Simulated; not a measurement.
**Hf(111) (Fm-3m bulk, slab 10 Å thick): relaxation and tunnelling images**

Aim: relax Hf(111) (Fm-3m bulk, slab 10 Å thick), then simulate its STM images at several biases.

Computed with an electronic-structure code (DFT PBE, scalar-relativistic, plane waves, PAW, unless a step's input says otherwise).

**1. Starting point**

The structure is trigonal, space group P-3m1 (No. 164). The conventional cell has a = 3.140 Å, b = 3.140 Å, c = 30.254 Å, α = 90.00°, β = 90.00°, γ = 120.00°. Hf (site symmetry 3m) has 9 Hf at 3.14 Å as nearest neighbours. Hf (site symmetry 3m) has 12 Hf at 3.14 Å as nearest neighbours. Hf (site symmetry -3m) is surrounded by 12 Hf at 3.14 Å.

As a file:

```
CELL_PARAMETERS angstrom
3.13955 0.00000 0.00000
-1.56978 2.71893 0.00000
0.00000 0.00000 30.25374
ATOMIC_POSITIONS crystal
Hf 0.66667 0.33333 0.33054
Hf 0.33333 0.66667 0.41527
Hf 0.00000 0.00000 0.50000
Hf 0.66667 0.33333 0.58473
Hf 0.33333 0.66667 0.66946
```

Slab cut from the bulk at the bulk's listed lattice constants, lower half held.

**2. Relaxing the atoms**

Contents of input.yaml:

```yaml
crystal:
  lattice:
    - [3.13955411, 0.0, 0.0]
    - [-1.56977705, 2.71893361, 0.0]
    - [0.0, 0.0, 30.2537408047]
  atoms:
    - { symbol: Hf, position: [0.66666667, 0.33333333, 0.3305376371] }
    - { symbol: Hf, position: [0.33333333, 0.66666667, 0.4152688232] }
    - { symbol: Hf, position: [0.0, 0.0, 0.5] }
    - { symbol: Hf, position: [0.66666667, 0.33333333, 0.5847311768] }
    - { symbol: Hf, position: [0.33333333, 0.66666667, 0.6694623629] }
basis:
  ecutwfc: 420.0
  fft_grid_basis: typed
kpoints:
  mp_grid: { grid: [9, 9, 1] }
hamiltonian:
  xc: pbe
  pseudopotentials: { kind: paw }
scf:
  occupations: { method: gaussian, width: 0.1 }
output:
  forces: true
  eigenvalues: true
efield:
  axis: 3
  dipole_correction: true
  ramp_width: 0.04
relax:
  adjacent_minimum: "off"
  f_tol: 0.04
  max_steps: 40
  constraints: [{ sites: [0, 1] }]
```

Started as:

```bash
dft run input.yaml --threads 1 --pin off --max-ram 2211MiB --backend cpu --events-out ev --progress --plain --runs-dir out
```

The program printed, cut to the lines that bear on the results:

```text
Warning: RAYON_NUM_THREADS=1 ignored (pool sized by the plan → 1); use --threads N
[...]
Pseudopotentials: kind: paw
Pseudopotential: Hf, paw, valence charge 26, recommended cutoff 420 eV (normal), Hf.paw
Functional definition: PBE
[...]
Crystal: 5 atoms, lattice volume = 258.253 Å³
Basis set: ecut = 420 eV, 4997 PW (Γ), exchange–correlation on 48×48×432 points (8 copies of the dense FFT grid, shifted against one another)
Bands: 78, of which v1, the nominal top of the filled ones, is band 65 counted from 1 (64 counted from 0)
Symmetry: 6 space group operations
k-points: 12 of 81 (time reversal used)
[...]
SCF iter   1: F=—  HF=-78604.757956 eV  |F-HF|=—  |Δ(HF+E_count)|=         —  Δρ=7.96e-3  dr2=6.10e0  ethr=1.77e-3  p=0.000 e·Å  D=4.66e-13 V/Å  ΔV_dip=-0.00 eV  dr2_dipole=3.05e-5  V_vac-E_F(+/−)=4.49/4.49 eV  ⟨swp⟩=5.4  Hψ=3006  notcnv=0  defer=2
[...]
relax step   1: F+E_penalty+E_count = -78604.64726851 eV  Δ(F+E_penalty+E_count) = +0.000e0 eV  max|allowed force component| = 6.384e-1 eV/Å  Δτ_max = 0.0000 Å  (7 SCF iters, dr2 threshold 4.00e-5 eV, accepted)
[...]
relax step   3: F+E_penalty+E_count = -78604.69351820 eV  Δ(F+E_penalty+E_count) = -2.446e-2 eV  max|allowed force component| = 6.817e-2 eV/Å  Δτ_max = 0.0801 Å  (7 SCF iters, dr2 threshold 1.96e-5 eV, accepted)
[...]
relax step   4: F+E_penalty+E_count = -78604.69405014 eV  Δ(F+E_penalty+E_count) = -5.319e-4 eV  max|allowed force component| = 7.422e-3 eV/Å  Δτ_max = 0.0189 Å  (8 SCF iters, accepted)
SCF converged after 8 iterations
Free energy (F): -78604.694050 eV
[...]
E sigma→0 (E₀):  -78604.670040 eV
Entropy (-TS):   -0.048020 eV (-9.604 meV/atom)
Fermi energy:    6.176470 eV
Dipole field:    D = 0.002072 V/Å  (p = 0.002958 e·Å, saw-weighted, corrected)
Work function:   Φ+ = 4.3725 eV   Φ− = 4.4352 eV
Levels:          The Fermi level and band energies are counted from a zero that moves with the ramp; work functions are not
[...]
--- Forces (eV/Å), atoms counted from 1 ---
  atom   1  Hf     0.00000000    -0.00000000     0.43948239
  atom   2  Hf    -0.00000000     0.00000000    -0.44077620
  atom   3  Hf     0.00000000     0.00000000     0.00159155
  atom   4  Hf     0.00000000    -0.00000000     0.00710010
  atom   5  Hf     0.00000000     0.00000000    -0.00742178
[...]
--- Band table (eV; the first three rows and the last of 12) ---
[...]
--- Relaxed structure (4 steps of the walk, 4 accepted, 0 SCFs on fresh bases) ---
  F+E_penalty+E_count = -78604.69405014 eV   max|allowed force component| = 7.422e-3 eV/Å
  atoms:
    - { symbol: Hf, position: [0.6666666666666667, 0.33333333333333337, 0.33053763710000006] }
    - { symbol: Hf, position: [0.3333333333333333, 0.6666666666666667, 0.41526882320000014] }
    - { symbol: Hf, position: [1.6016689188151259e-18, -8.008344581321681e-19, 0.5022456530921725] }
    - { symbol: Hf, position: [0.6666666666666667, 0.33333333333333337, 0.5898695538536106] }
    - { symbol: Hf, position: [0.3333333333333333, 0.6666666666666667, 0.6704622335873707] }
```

It took 2.1 min on 1 thread of Arm Neoverse V1, shared host; peak memory 0.54 GiB.

Relaxation path:

| step | energy from step 1 (eV/cell) | largest force component (eV/Å) |
| --- | --- | --- |
| 1 | 0.0000 | 0.6384 |
| 2 | -0.0218 | 0.5600 |
| 3 | -0.0462 | 0.0682 |
| 4 | -0.0468 | 0.0074 |

Step 1 is the start.

A dipole layer in the vacuum cancels the field that periodic copies would set up if the slab's two faces differ.

Atoms 1, 2, counted from 1, stay fixed.

Read from this run: work function 4.37 eV (top face), 4.44 eV (bottom face).

**3. Densities by energy window**

The windows are in eV from the zero of bias; a denser mesh resolves them.

Contents of input.yaml:

```yaml
crystal:
  lattice:
    - [3.13955411, 0.0, 0.0]
    - [-1.56977705, 2.71893361, 0.0]
    - [0.0, 0.0, 30.2537408047]
  atoms:
    - { symbol: Hf, position: [0.6666666658, 0.3333333332, 0.3305376371] }
    - { symbol: Hf, position: [0.3333333332, 0.6666666674, 0.4152688232] }
    - { symbol: Hf, position: [0.0, 0.0, 0.5022456531] }
    - { symbol: Hf, position: [0.6666666658, 0.3333333332, 0.5898695539] }
    - { symbol: Hf, position: [0.3333333332, 0.6666666674, 0.6704622336] }
basis:
  ecutwfc: 420.0
  fft_grid_basis: typed
kpoints:
  mp_grid: { grid: [27, 27, 1] }
hamiltonian:
  xc: pbe
  pseudopotentials: { kind: paw }
scf:
  occupations: { method: gaussian, width: 0.1 }
output:
  forces: true
  eigenvalues: true
  band_densities:
    - { e_range: [-2.0, -1.0] }
    - { e_range: [-1.0, -0.5] }
    - { e_range: [-0.5, -0.25] }
    - { e_range: [-0.25, 0.0] }
    - { e_range: [0.0, 0.25] }
    - { e_range: [0.25, 0.5] }
    - { e_range: [0.5, 1.0] }
    - { e_range: [1.0, 1.5] }
  band_residual_tolerance: 1.0e-05
  write_potential: true
  elf: true
  write_density: true
  volumetric_format: npy
efield:
  axis: 3
  dipole_correction: true
  ramp_width: 0.04
checkpoint:
  read: start.run
  write: ck
  compress: false
  write_wavefunctions: false
  write_every: 100000
```

Started as:

```bash
dft run input.yaml --threads 1 --pin off --max-ram 2211MiB --backend cpu --events-out ev --progress --plain --runs-dir out
```

The program printed:

```text
Warning: RAYON_NUM_THREADS=1 ignored (pool sized by the plan → 1); use --threads N
Engine: dft, aarch64-unknown-linux-gnu
Pseudopotentials: kind: paw
Pseudopotential: Hf, paw, valence charge 26, recommended cutoff 420 eV (normal), Hf.paw
Functional definition: PBE
  parameter kappa = 0.804
  parameter beta = 0.06672455060314922
  exchange = pbe_x(kappa = kappa, mu = beta*pi^2/3)
  correlation = pbe_c(beta = beta)
Crystal: 5 atoms, lattice volume = 258.253 Å³
Basis set: ecut = 420 eV, 4997 PW (Γ), exchange–correlation on 48×48×432 points (8 copies of the dense FFT grid, shifted against one another)
Bands: 78, of which v1, the nominal top of the filled ones, is band 65 counted from 1 (64 counted from 0)
Symmetry: 6 space group operations
Space group: P3m1 (ITA 156), of the structure as read, at distance tolerance 6.4e-5 Å
k-points: 75 of 729 (time reversal used)
Non-local potential: Hf, projectors of the file, l = 0: 3, l = 1: 2, l = 2: 2, l = 3: 3
PAW form: soft (Blöchl's): semilocal exchange-correlation on the pseudo side does not see the compensation charge
PAW one-centre angular grid: Hf, 590 points (default); XC on 64 Gauss nodes
Initial density: read from a saved state, or passed on in memory by an earlier SCF of this step, an earlier step, the calling program or the single point that the run made first
Stability of the state it starts from, as read at its close in the unpolarized treatment: not read negative (Ritz values of 1 − χ₀K, real part plus size of imaginary part, from 1.1 to 1.4, by its mixing steps under the symmetry group of the SCF that read it)
Initial wavefunctions: pseudopotential atomic-orbital guess
Functional: x = pbe(κ = 0.804, μ = 0.2195149727645171), c = pbe(β = 0.06672455060314922)
iter 1 solved again at ethr=1.97e-5 eV; its pass at ethr=3.10e-3 eV (dr2=2.57e-2 eV) is discarded
SCF iter   1: F=—  HF=-78604.700298 eV  |F-HF|=—  |Δ(HF+E_count)|=         —  Δρ=6.74e-4  dr2=2.81e-2  ethr=1.97e-5  p=0.003 e·Å  D=2.11e-3 V/Å  ΔV_dip=-0.06 eV  dr2_dipole=1.32e-3  V_vac-E_F(+/−)=4.39/4.46 eV  ⟨swp⟩=2.1  Hψ=30491  notcnv=0
efield: sawtooth ramp at fractional position 0.9800 (handed on by an earlier solve), width 0.0400; the density the first Hamiltonian is built on has a dipole p = 0.003 e·Å; the dipole correction subtracts the counter field D = 2.11e-3 V/Å, which shifts the + side's vacuum level by -0.06 eV against the − side's; the planar-averaged density in the ramp window peaks in size at 2.8e-8 e/Å³
preconditioner: auto → LDOS  [metal: Δε(μ)=0.004 eV  Ē_g=16.926 eV  σ=0.100 eV  W_gap=0.03  n_scr=64 (ndim 8)  ℏωp=25.3 eV  f_vac=0.533  D(μ)=7.41/eV (n_scr^D=20)  β→1.0]
SCF iter   2: F=—  HF=-78604.699625 eV  |F-HF|=—  |Δ(HF+E_count)|=   6.74e-4  Δρ=2.26e-4  dr2=6.72e-4  ethr=1.97e-5  p=0.002 e·Å  D=1.62e-3 V/Å  ΔV_dip=-0.05 eV  dr2_dipole=3.54e-7  V_vac-E_F(+/−)=4.42/4.47 eV  ⟨swp⟩=1.0  Hψ=5850  notcnv=0
SCF iter   3: F=—  HF=-78604.699660 eV  |F-HF|=—  |Δ(HF+E_count)|=   3.48e-5  Δρ=5.83e-5  dr2=5.44e-5  ethr=5.17e-7  p=0.002 e·Å  D=1.43e-3 V/Å  ΔV_dip=-0.04 eV  dr2_dipole=1.12e-11  V_vac-E_F(+/−)=4.42/4.46 eV  ⟨swp⟩=1.6  Hψ=5970  notcnv=0
SCF iter   4: F=—  HF=-78604.699624 eV  |F-HF|=—  |Δ(HF+E_count)|=   3.59e-5  Δρ=1.94e-5  dr2=2.09e-6  ethr=4.18e-8  p=0.002 e·Å  D=1.34e-3 V/Å  ΔV_dip=-0.04 eV  dr2_dipole=4.88e-8  V_vac-E_F(+/−)=4.42/4.46 eV  ⟨swp⟩=2.1  Hψ=10216  notcnv=0
SCF iter   5: F=—  HF=-78604.699624 eV  |F-HF|=—  |Δ(HF+E_count)|=   4.96e-7  Δρ=1.09e-5  dr2=6.91e-7  ethr=7.69e-11  p=0.002 e·Å  D=1.27e-3 V/Å  ΔV_dip=-0.04 eV  dr2_dipole=3.40e-8  V_vac-E_F(+/−)=4.42/4.46 eV  ⟨swp⟩=21.5  Hψ=70874  notcnv=0
SCF iter   6: F=—  HF=-78604.699624 eV  |F-HF|=—  |Δ(HF+E_count)|=   9.01e-8  Δρ=2.97e-6  dr2=1.29e-7  ethr=5.32e-10  p=0.002 e·Å  D=1.25e-3 V/Å  ΔV_dip=-0.04 eV  dr2_dipole=1.77e-8  V_vac-E_F(+/−)=4.42/4.46 eV  ⟨swp⟩=2.0  Hψ=10729  notcnv=0
SCF iter   7: F=-78604.699624 eV  HF=-78604.699624 eV  |F-HF|=2.91e-11  |Δ(HF+E_count)|=   8.75e-9  Δρ=1.40e-6  dr2=2.00e-8  ethr=7.69e-11  p=0.002 e·Å  D=1.24e-3 V/Å  ΔV_dip=-0.04 eV  dr2_dipole=1.83e-9  V_vac-E_F(+/−)=4.42/4.46 eV  ⟨swp⟩=15.4  Hψ=51577  notcnv=0
SCF 1 converged in 7 iterations: F = -78604.699624 eV  dr2 = 2.00e-8
NSCF: frozen V_eff on 64 k-points
efield: sawtooth ramp at fractional position 0.9800 (kept from the solve that this one continues, or follows in the run), width 0.0400; the density the first Hamiltonian is built on has a dipole p = 0.002 e·Å; the dipole correction subtracts the counter field D = 1.24e-3 V/Å, which shifts the + side's vacuum level by -0.04 eV against the − side's; the planar-averaged density in the ramp window peaks in size at 2.5e-8 e/Å³
WARN: The output density's exchange-correlation potential varies sharply where the density is thin. Do not read a vacuum level from v_tot or v_xc, or from such a field of the output density. On a cell that repeats whose density bears no net charge and no dipole along the vacuum's axis use v_es (v_loc + v_h of the components); under efield.dipole_correction with no amplitude use v_es + v_field, which holds any external_charges[].barrier, or the levels of the report's work_function block, which leave it out; under a non-zero efield.amplitude the vacuum is tilted and has no level; on a cell that repeats and bears such a dipole with no correction it is tilted too, and efield.dipole_correction with no amplitude gives each side of its ramp a level where efield: is served; in a cell that repeats whose density bears a net charge (total_charge, or a fill off its count) it is curved and has none; of a slab under crystal.periodic whose density bears no net charge use v_es, which has a level on each side, short of where the two are joined; of another it falls or rises all the way out and has none; of a slab beside external_charges read slab_vacuum_level instead, which it has where they leave it neutral. The grid or the basis barely resolves most such structure, and the values can differ between equally converged runs; as a rule a tighter scf.convergence.dr2_threshold does not remove it. Where the density itself ripples (under the LDA too) a higher basis.ecutwfc lessens it. The files hold the spikes' plane waves up to the density's cutoff. Files: v_tot_of_output_density and the like, and their columns of v_z.tsv (output.write_potential); v_xc_of_output_density and the like, and their columns of v_comp_z.tsv (output.write_potential_components). Measured: with its Gaussian average of σ = 0.25 Å subtracted twice, the exchange-correlation potential is over 0.1 eV at 10 of the grid points where the equally averaged density (valence and model cores) is under 1e-3 e/Å³, and 0.170 eV at the most among them, at an averaged density of 6.6e-9 e/Å³. See output.write_potential in the manual, Limitations
SCF converged after 7 iterations
Free energy (F): -78604.699624 eV
Harris-Foulkes:  -78604.699624 eV  (|F-HF|=2.91e-11)
Internal energy: -78604.662516 eV  (E = F + TS)
E sigma→0 (E₀):  -78604.681070 eV
Entropy (-TS):   -0.037108 eV (-7.422 meV/atom)
Fermi energy:    6.146010 eV
Dipole field:    D = 0.001186 V/Å  (p = 0.001692 e·Å, saw-weighted, corrected)
Work function:   Φ+ = 4.4233 eV   Φ− = 4.4592 eV
Levels:          The Fermi level and band energies are counted from a zero that moves with the ramp; work functions are not
--- Per-component energies (eV) ---
  E_band       = -1594.664666
  E_kinetic    = 2121.189272
  E_local      = -328557.054413  (includes V_loc(G=0)·N_el)
  E_nonlocal   = -6221.899647
  E_hartree    = 162641.220930
  E_xc         = -1499.154683
  E_vxc        = -1329.022620  (∫ρ·V_xc dr)
  E_paw        = -34638.806070  (= ΣΔE_a)
  E_vpaw       = 7109.732778  (= ΣTr[D̂ρ^β])
  E_aug_tail   = -0.000006  (compensation charges beyond the density's cutoff)
  E_efield     = 0.000001  (sawtooth field / dipole correction)
  E_vefield    = -0.007818  (∫n·V_field dr)
  E_ewald      = 127549.842099
  E_smearing   = -0.037108  (= −TS)
  E_closure    = 0.000000  (closes the sum)
  Σ components = -78604.699624   (vs F -78604.699624, Δ=0.00e0)
--- Forces (eV/Å), atoms counted from 1 ---
  atom   1  Hf     0.00000000    -0.00000000     0.46223011
  atom   2  Hf    -0.00000000     0.00000000    -0.42937286
  atom   3  Hf    -0.00000000     0.00000000    -0.02639547
  atom   4  Hf     0.00000000     0.00000000     0.01350785
  atom   5  Hf     0.00000000     0.00000000    -0.02000685
  max |Σ_I F_I| component: 3.72e-5 eV/Å
--- Band table (eV; the first three rows and the last of 75) ---
  k-point 0: bands = ["-55.9108", "-55.8486", "-55.5544", "-55.5261", "-55.4788", "-24.7667", "-24.7342", "-24.4149", "-24.2235", "-24.2235", "-24.1750", "-24.1750", "-24.1218", "-23.9319", "-23.9030", "-23.9030", "-23.8571", "-23.8571", "-23.8142", "-23.8142", "-5.9024", "-5.8839", "-5.8675", "-5.8675", "-5.8502", "-5.8502", "-5.8360", "-5.8222", "-5.8087", "-5.8054", "-5.8054", "-5.7886", "-5.7886", "-5.7410", "-5.5354", "-5.5229", "-5.5119", "-5.5057", "-5.5057", "-5.4936", "-5.4936", "-5.4838", "-5.4723", "-5.4723", "-5.4661", "-5.4567", "-5.4567", "-5.4403", "-5.4393", "-5.4312", "-5.4312", "-5.4280", "-5.4101", "-5.4101", "-5.3705", "-0.8507", "-0.2253", "0.7677", "1.7207", "2.2742", "5.9031", "6.1006", "6.3924", "6.4918", "6.9087", "7.3237", "7.3480", "7.3480", "7.4903", "7.4903", "7.6379", "7.6379", "7.8095", "7.8095", "7.8463", "7.8463", "10.0747", "10.0747"]
  k-point 1: bands = ["-55.9102", "-55.8480", "-55.5537", "-55.5255", "-55.4782", "-24.7640", "-24.7322", "-24.4143", "-24.2335", "-24.2257", "-24.1869", "-24.1773", "-24.1197", "-23.9329", "-23.9115", "-23.9056", "-23.8650", "-23.8590", "-23.8228", "-23.8160", "-5.9017", "-5.8835", "-5.8676", "-5.8672", "-5.8508", "-5.8503", "-5.8353", "-5.8218", "-5.8097", "-5.8055", "-5.8051", "-5.7892", "-5.7887", "-5.7419", "-5.5346", "-5.5221", "-5.5116", "-5.5058", "-5.5054", "-5.4937", "-5.4933", "-5.4834", "-5.4727", "-5.4723", "-5.4654", "-5.4572", "-5.4568", "-5.4402", "-5.4399", "-5.4313", "-5.4309", "-5.4289", "-5.4107", "-5.4102", "-5.3714", "-0.8073", "-0.1826", "0.8100", "1.7648", "2.3205", "5.8885", "6.0966", "6.3658", "6.4631", "6.8831", "7.2973", "7.3121", "7.3864", "7.4513", "7.5292", "7.6020", "7.6670", "7.7854", "7.8292", "7.8442", "7.8855", "9.9476", "9.9751"]
  k-point 2: bands = ["-55.9084", "-55.8461", "-55.5516", "-55.5239", "-55.4765", "-24.7561", "-24.7263", "-24.4129", "-24.2622", "-24.2321", "-24.2184", "-24.1840", "-24.1176", "-23.9405", "-23.9326", "-23.9129", "-23.8871", "-23.8647", "-23.8477", "-23.8214", "-5.8997", "-5.8824", "-5.8678", "-5.8662", "-5.8523", "-5.8507", "-5.8333", "-5.8205", "-5.8124", "-5.8057", "-5.8041", "-5.7908", "-5.7891", "-5.7447", "-5.5324", "-5.5200", "-5.5108", "-5.5059", "-5.5043", "-5.4941", "-5.4926", "-5.4823", "-5.4739", "-5.4725", "-5.4634", "-5.4587", "-5.4570", "-5.4430", "-5.4389", "-5.4317", "-5.4317", "-5.4300", "-5.4124", "-5.4105", "-5.3742", "-0.6787", "-0.0563", "0.9348", "1.8948", "2.4568", "5.8396", "6.0767", "6.2883", "6.3782", "6.8074", "7.1845", "7.2229", "7.3704", "7.4997", "7.5012", "7.6443", "7.7134", "7.7510", "7.8085", "7.9462", "8.0032", "9.7068", "9.7888"]
  k-point 74: bands = ["-55.8591", "-55.7954", "-55.4911", "-55.4846", "-55.4316", "-24.7104", "-24.6931", "-24.6887", "-24.6579", "-24.5878", "-24.5852", "-24.3915", "-24.3891", "-24.3888", "-24.2939", "-24.2597", "-24.1869", "-24.0780", "-24.0626", "-24.0353", "-5.8832", "-5.8748", "-5.8737", "-5.8586", "-5.8569", "-5.8562", "-5.8299", "-5.8163", "-5.8128", "-5.8115", "-5.7955", "-5.7943", "-5.7938", "-5.7628", "-5.5160", "-5.5066", "-5.5053", "-5.4948", "-5.4946", "-5.4937", "-5.4890", "-5.4840", "-5.4805", "-5.4719", "-5.4698", "-5.4688", "-5.4577", "-5.4468", "-5.4457", "-5.4380", "-5.4359", "-5.4226", "-5.4219", "-5.4198", "-5.3908", "4.4265", "4.4653", "4.5511", "4.6077", "4.7671", "4.8459", "4.8674", "5.1251", "5.2266", "6.1034", "6.1231", "6.1350", "6.3497", "6.4557", "6.5652", "6.5726", "8.9355", "8.9433", "9.1640", "9.5943", "10.2216", "10.3576", "11.6605"]
--- Band densities, each state counted as filled ---
  window                                       electrons  max residual (eV)  cut levels
  e_range: [-2, -1]                             4.998628             2.4e-9           0
  e_range: [-1, -0.5]                           2.425240             3.4e-9           0
  e_range: [-0.5, -0.25]                        2.288066             3.4e-9           0
  e_range: [-0.25, 0]                           1.783265             6.1e-9           0
  e_range: [0, 0.25]                            2.032922             4.8e-6           0
  e_range: [0.25, 0.5]                          2.027435             2.2e-6           0
  e_range: [0.5, 1]                             3.262003             2.0e-6           0
  e_range: [1, 1.5]                             3.130316             2.5e-6           0
```

It took 8.8 min on 1 thread of Arm Neoverse V1, shared host; peak memory 1.3 GiB.

This gives work function 4.42 eV (top face), 4.46 eV (bottom face).

band_densities.tsv:

```
# window	n_electrons	max_residual_ev	n_cut_levels
# fermi_ev = 6.146010
# range_zeros_ev = 6.146010
# range_zeros_ev: from where a range's energies are measured, in spin up and in spin down where the run solves two channels
e_range_-2_-1	4.998628	2.371e-9	0
e_range_-1_-0.5	2.425240	3.448e-9	0
e_range_-0.5_-0.25	2.288066	3.444e-9	0
e_range_-0.25_0	1.783265	6.064e-9	0
e_range_0_0.25	2.032922	4.827e-6	0
e_range_0.25_0.5	2.027435	2.222e-6	0
e_range_0.5_1	3.262003	2.005e-6	0
e_range_1_1.5	3.130316	2.476e-6	0
```

(Continued in part 2 of 2.)
